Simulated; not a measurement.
# Al3GaN4: rattled cells, part 2 of 2

This session takes Al3GaN4 and sets out to see what random moves of the atoms cost.

DFT r2SCAN, scalar-relativistic, plane waves, PAW. Earlier steps stand in the parts before.

## 7. Point rms move = 0.282 Å

File input.yaml:

```yaml
crystal:
  lattice:
    - [5.0205654611, -0.0205624241, -0.0826304125]
    - [-0.0127552248, 3.0416587784, 0.0877211213]
    - [-0.0920820441, 0.1518897555, 5.4544060491]
  atoms:
    - { symbol: Al, position: [0.5214076049, 0.4950205954, 0.1490436296] }
    - { symbol: Al, position: [-0.0534348515, 0.5098227382, 0.8590752121] }
    - { symbol: Al, position: [-0.0037389345, -0.0410136157, 0.3023008713] }
    - { symbol: Ga, position: [0.5634133915, -0.0164159924, 0.6548097131] }
    - { symbol: "N", position: [0.1553707566, -0.0108853864, 0.6556707642] }
    - { symbol: "N", position: [0.1200821897, 0.4271078739, 0.1819304865] }
    - { symbol: "N", position: [0.5711825654, 0.543894691, 0.8240672623] }
    - { symbol: "N", position: [0.6093162779, 0.092469096, 0.373103061] }
basis:
  ecutwfc: 500
kpoints:
  mp_grid: { grid: [6, 8, 4] }
hamiltonian:
  xc: r2scan
scf:
  occupations: { method: gaussian, width: 0.05 }
output:
  forces: true
  stress: true
  eigenvalues: true
  write_density: true
  write_potential: true
  elf: true
  volumetric_format: npy
```

On the command line:

```sh
dft run input.yaml --threads 2 --pin off --max-ram 5120MiB --backend cpu --events-out ev --progress --plain --runs-dir out
```

The log of the run:

```text
Warning: RAYON_NUM_THREADS=2 ignored (pool sized by the plan → 2); use --threads N
Engine: dft, x86_64-unknown-linux-gnu
Pseudopotentials: kind: paw
Pseudopotential: Al, paw, valence charge 3, recommended cutoff 500 eV (meta_gga), Al.paw
Pseudopotential: Ga, paw, valence charge 13, recommended cutoff 500 eV (meta_gga), Ga.paw
Pseudopotential: N, paw, valence charge 5, recommended cutoff 500 eV (meta_gga), N.paw
Functional definition: r2SCAN
  parameter k0 = 0.174
  parameter k1 = 0.065
  parameter a1 = 4.9479
  exchange = r2scan_x(k0 = k0, k1 = k1, a1 = a1)
  correlation = r2scan_c
Crystal: 8 atoms, lattice volume = 83.202 Å³
Basis set: ecut = 500 eV, 2123 PW (Γ), exchange–correlation on 160×96×160 points (64 copies of the dense FFT grid, shifted against one another)
Bands: 29, of which v1, the nominal top of the filled ones, is band 21 counted from 1 (20 counted from 0)
Symmetry: 1 space group operations
Space group: P1 (ITA 1), of the structure as read, at distance tolerance 4.4e-5 Å
k-points: 100 of 192 (time reversal used)
Non-local potential: Al, projectors of the file, l = 0: 2, l = 1: 2, l = 2: 1
Non-local potential: Ga, projectors of the file, l = 0: 2, l = 1: 2, l = 2: 3, l = 3: 1
Non-local potential: N, projectors of the file, l = 0: 2, l = 1: 2, l = 2: 1
PAW form: soft (Blöchl's): semilocal exchange-correlation on the pseudo side does not see the compensation charge
PAW frozen core: Al, regenerated for the run's functional (the file was generated under x = pbe(κ = 0.804, μ = 0.2195149727645171), c = pbe(β = 0.06672455060314922))
PAW frozen core: Ga, regenerated for the run's functional (the file was generated under x = pbe(κ = 0.804, μ = 0.2195149727645171), c = pbe(β = 0.06672455060314922))
PAW frozen core: N, regenerated for the run's functional (the file was generated under x = pbe(κ = 0.804, μ = 0.2195149727645171), c = pbe(β = 0.06672455060314922))
PAW one-centre angular grid: Al, 302 points (default); XC on 160 Gauss nodes
PAW one-centre angular grid: Ga, 590 points (default); XC on 160 Gauss nodes
PAW one-centre angular grid: N, 302 points (default); XC on 160 Gauss nodes
Initial density: superposition of atomic densities (neutral atoms: chi_scale 0, normalization atom), corrected by the library's trained network
Initial wavefunctions: pseudopotential atomic-orbital guess
Functional: x = r2scan, c = r2scan; τ floored in thin density (d = 2e-4 eV/Å³)
SCF iter   1: F=—  HF=-6952.944909 eV  |F-HF|=—  |Δ(HF+E_count)|=         —  Δρ=1.50e-2  dr2=2.61e-1  dr2_τ=6.56e-1  ethr=1.77e-3  ⟨swp⟩=6.4  Hψ=15271  notcnv=0  defer=77
preconditioner: auto → Resta (q_TF=auto, 2.435 Å⁻¹)  ε∞=4.0  [insulator: Δε(μ)=0.750 eV  Ē_g=15.333 eV  σ=0.050 eV  W_gap=1.00  n_scr=20 (ndim 8)  ℏωp=26.4 eV  f_vac=0.000  D(μ)=0.00/eV (n_scr^D=0)  ε∞_Penn≈4.0]
SCF iter   2: F=—  HF=-6953.145616 eV  |F-HF|=—  |Δ(HF+E_count)|=   2.01e-1  Δρ=8.47e-3  dr2=4.14e-2  dr2_τ=5.78e-3  ethr=6.21e-4  ⟨swp⟩=2.0  Hψ=5485  notcnv=0  defer=319
SCF iter   3: F=—  HF=-6953.140947 eV  |F-HF|=—  |Δ(HF+E_count)|=   4.67e-3  Δρ=3.95e-3  dr2=1.10e-2  dr2_τ=5.70e-4  ethr=9.86e-5  ⟨swp⟩=3.0  Hψ=4957  notcnv=0  defer=319
SCF iter   4: F=—  HF=-6953.139483 eV  |F-HF|=—  |Δ(HF+E_count)|=   1.46e-3  Δρ=6.74e-4  dr2=3.78e-4  dr2_τ=7.97e-5  ethr=2.63e-5  ⟨swp⟩=2.6  Hψ=4562  notcnv=0  defer=319
SCF iter   5: F=—  HF=-6953.139523 eV  |F-HF|=—  |Δ(HF+E_count)|=   4.02e-5  Δρ=2.68e-4  dr2=5.26e-5  dr2_τ=2.81e-6  ethr=9.00e-7  ⟨swp⟩=2.2  Hψ=4521  notcnv=0  defer=319
SCF iter   6: F=—  HF=-6953.139544 eV  |F-HF|=—  |Δ(HF+E_count)|=   2.13e-5  Δρ=1.29e-4  dr2=1.03e-5  dr2_τ=7.03e-7  ethr=1.25e-7  ⟨swp⟩=2.0  Hψ=4851  notcnv=0  defer=319
SCF iter   7: F=—  HF=-6953.139540 eV  |F-HF|=—  |Δ(HF+E_count)|=   4.06e-6  Δρ=3.30e-5  dr2=7.89e-7  dr2_τ=6.76e-8  ethr=2.46e-8  ⟨swp⟩=2.0  Hψ=4699  notcnv=0  defer=319
SCF iter   8: F=—  HF=-6953.139541 eV  |F-HF|=—  |Δ(HF+E_count)|=   5.10e-7  Δρ=1.44e-5  dr2=2.20e-7  dr2_τ=1.53e-8  ethr=2.38e-10  ⟨swp⟩=15.6  Hψ=23004  notcnv=0
SCF iter   9: F=-6953.139541 eV  HF=-6953.139541 eV  |F-HF|=1.10e-9  |Δ(HF+E_count)|=   5.26e-9  Δρ=2.65e-6  dr2=5.25e-9  dr2_τ=5.68e-10  ethr=2.38e-10  ⟨swp⟩=8.7  Hψ=16695  notcnv=0
SCF 1 converged in 9 iterations: F = -6953.139541 eV  dr2 = 5.25e-9
SCF converged after 9 iterations
Free energy (F): -6953.139541 eV
Harris-Foulkes:  -6953.139541 eV  (|F-HF|=1.10e-9)
Internal energy: -6953.139541 eV  (E = F + TS)
E sigma→0 (E₀):  -6953.139541 eV
Fermi energy:    10.432033 eV
--- Per-component energies (eV) ---
  E_band       = 13.001321
  E_kinetic    = 736.386503
  E_local      = -3421.409041  (includes V_loc(G=0)·N_el)
  E_nonlocal   = 642.291951
  E_hartree    = 1524.252692
  E_xc         = -421.096852
  E_vxc        = -505.463246  (∫ρ·V_xc dr)
  E_paw        = -3940.804876  (= ΣΔE_a)
  E_vpaw       = -514.860979  (= ΣTr[D̂ρ^β])
  E_aug_tail   = 0.000035  (compensation charges beyond the density's cutoff)
  E_vtau       = 27.550208  (kinetic-family band-sum trace: ∫τ·v_τ [+ j·A + Jᵃ·Aᵃ] dr)
  E_ewald      = -2071.808301
  E_core_change = -0.951652  (= ΣΔE_core)
  E_smearing   = -0.000000  (= −TS)
  E_closure    = -0.000000  (closes the sum)
  Σ components = -6953.139541   (vs F -6953.139541, Δ=0.00e0)
--- Forces (eV/Å), atoms counted from 1 ---
  atom   1  Al    -4.01079729     1.86601885     1.33798320
  atom   2  Al     6.36298358    -0.30228417    -3.22021647
  atom   3  Al     0.21700200    -2.91247612     6.11847411
  atom   4  Ga    -5.88376493     6.68342087     3.07450264
  atom   5  N     -5.12067059    -0.41239327     1.09495279
  atom   6  N      0.52879218     5.26866296    -3.70506631
  atom   7  N      3.76539388    -8.62727935     7.41005514
  atom   8  N      4.14099532    -1.56361585   -12.11068619
  max |Σ_I F_I| component: 6.59e-5 eV/Å
--- Stress (GPa, compression-positive) ---
       -1.986796       3.166800       0.061424
        3.166813      43.397823     -35.305645
        0.061416     -35.305545      42.018857
  P = ⅓ Tr σ = 27.8100 GPa (278.100 kbar)
--- Band table (eV; the first three rows and the last of 100) ---
  k-point 0: bands = ["-10.0198", "-8.4456", "-7.1623", "-5.9487", "-5.7933", "-5.6369", "-5.5373", "-4.9765", "-3.4369", "0.9048", "1.2470", "3.6890", "4.1611", "5.0806", "5.7418", "6.0335", "6.3968", "7.3251", "8.4079", "8.9506", "10.2231", "10.6109", "13.7272", "13.9637", "15.0756", "15.9478", "17.7349", "18.0123", "19.0747"]
  k-point 1: bands = ["-9.9116", "-8.5933", "-7.1082", "-5.9439", "-5.7979", "-5.7183", "-5.5382", "-5.0983", "-3.3718", "1.3154", "1.6158", "3.2385", "4.2504", "4.8325", "5.5752", "6.1504", "6.6276", "7.1523", "7.8327", "8.6501", "10.2463", "11.3321", "13.6185", "14.5073", "15.5551", "16.0968", "17.4176", "17.9024", "18.7061"]
  k-point 2: bands = ["-9.7732", "-8.7708", "-7.0528", "-5.9388", "-5.8201", "-5.7906", "-5.5389", "-5.1848", "-3.3404", "1.9815", "2.2888", "2.5803", "3.5468", "5.1964", "5.6509", "6.0032", "6.6460", "7.0143", "7.2851", "8.5705", "10.2261", "12.1071", "13.3601", "15.2858", "15.8825", "16.2798", "16.9415", "17.6499", "18.3046"]
  k-point 99: bands = ["-9.2294", "-8.1748", "-6.2921", "-5.8057", "-5.7468", "-5.6357", "-4.8592", "-4.5222", "-3.3850", "0.1677", "1.2630", "2.1122", "3.4704", "4.5334", "4.9599", "5.5650", "5.6755", "6.5360", "7.7017", "8.1252", "8.6588", "10.9559", "12.1795", "13.4274", "14.3622", "15.9363", "16.7297", "17.5145", "18.2136"]
```

Wall time 12 s (2 threads of AMD EPYC 9R45 (Zen 5), shared host); peak memory 0.69 GiB.

Density in a lattice plane of the grid's cell (edges 5.02 and 5.46 Å, at 0.959 of the third edge), which holds Al and Ga and N.

Values in e/Å³, 12 rows by 12 columns:
```
 0.14  0.14  0.11  0.08  0.06  0.07  0.12  0.15  0.13  0.11  0.10  0.12
 0.27  0.39  0.42  0.28  0.16  0.16  0.32  0.42  0.29  0.18  0.14  0.18
 0.51  1.31  1.97  1.14  0.44  0.43  1.65  3.21  0.98  0.29  0.17  0.23
 0.73  2.53  3.54  2.30  0.70  0.85 13.27 34.65  3.88  0.39  0.16  0.24
 0.62  1.96  2.61  1.36  0.48  0.59  4.45  9.23  1.54  0.32  0.14  0.21
 0.38  0.67  0.67  0.37  0.19  0.28  0.77  1.30  0.98  0.42  0.19  0.19
 0.16  0.24  0.22  0.13  0.10  0.29  1.12  2.51  2.02  0.78  0.30  0.15
 0.06  0.08  0.12  0.09  0.09  0.29  1.06  2.19  1.79  0.78  0.32  0.09
 0.06  0.10  0.15  0.10  0.09  0.20  0.50  0.79  0.66  0.40  0.23  0.08
 0.14  0.18  0.15  0.09  0.07  0.11  0.20  0.26  0.22  0.17  0.14  0.12
 0.14  0.13  0.09  0.06  0.05  0.06  0.09  0.10  0.10  0.08  0.09  0.11
 0.10  0.09  0.06  0.04  0.04  0.05  0.07  0.07  0.08  0.07  0.08  0.10
```
Columns run along the first of these edges and rows up along the second, over one cell in 12 and 12 even steps from the bottom left corner. Atoms in the plane (fractional): Al at (1.00, 0.30), Ga at (0.56, 0.65), N at (0.16, 0.66).

ELF in the same plane.

Values, 12 rows by 12 columns:
```
0.35 0.29 0.22 0.13 0.05 0.06 0.13 0.16 0.15 0.13 0.18 0.31
0.62 0.67 0.68 0.58 0.23 0.12 0.20 0.23 0.21 0.20 0.25 0.47
0.68 0.77 0.78 0.83 0.54 0.18 0.14 0.10 0.20 0.20 0.23 0.45
0.68 0.51 0.21 0.77 0.61 0.18 0.02 0.09 0.12 0.21 0.15 0.39
0.74 0.79 0.67 0.78 0.49 0.18 0.09 0.07 0.19 0.19 0.12 0.35
0.77 0.88 0.83 0.61 0.18 0.18 0.40 0.60 0.64 0.53 0.22 0.28
0.23 0.53 0.48 0.19 0.07 0.47 0.81 0.74 0.75 0.78 0.55 0.12
0.03 0.01 0.07 0.06 0.09 0.59 0.82 0.69 0.73 0.83 0.68 0.02
0.02 0.03 0.11 0.08 0.08 0.49 0.78 0.78 0.74 0.71 0.48 0.02
0.08 0.13 0.14 0.08 0.06 0.28 0.57 0.58 0.48 0.39 0.23 0.09
0.17 0.13 0.08 0.05 0.04 0.09 0.17 0.18 0.14 0.12 0.13 0.17
0.14 0.08 0.04 0.02 0.02 0.04 0.07 0.08 0.08 0.08 0.12 0.17
```
Columns run along the first of these edges and rows up along the second, over one cell in 12 and 12 even steps from the bottom left corner. Atoms in the plane (fractional): Al at (1.00, 0.30), Ga at (0.56, 0.65), N at (0.16, 0.66).

Both are smooth fields of the valence electrons: close to the nuclei they are not physical.

Maxima of ELF outside the ion cores: 0.90 on the N–Al line, 0.7 Å from N; 0.85 in the shell around N, 0.6 Å from N; 0.84 beside N, off the lines to its neighbours, 0.7 Å from N.

## 8. The scan collected

Collected from the runs (energy zero: the undisturbed cell):

```csv
rms move (Å),ΔE (meV/atom),largest force (eV/Å),shortest distance (Å),pressure (GPa),gap on the mesh (eV)
0.000,0.0,0.00,1.88,0.0,4.15
0.172,260.7,5.67,1.71,5.6,2.99
0.282,1083.8,12.89,1.58,27.8,0.36
0.398,3910.9,95.61,1.14,86.4,1.17
0.410,3483.3,66.96,1.20,110.7,0.49
```

## 9. Summary of results

This closing draws on all 2 parts.

```
      quantity                                      value
costliest cell  3910.9 meV/atom at an rms move of 0.398 Å
```

What this shows: The cost runs from 260.7 to 3910.9 meV/atom. Energy over the square of the rms move lies between 8.8 and 24.7 eV/Å² per atom; a harmonic solid under isotropic random moves would keep it roughly constant, while strain and close contacts change it. The gap on the mesh stays between 0.36 and 4.15 eV. Where forces pass 15 eV/Å atoms stand far too close, the PAW spheres overlap strongly and those numbers are rough.
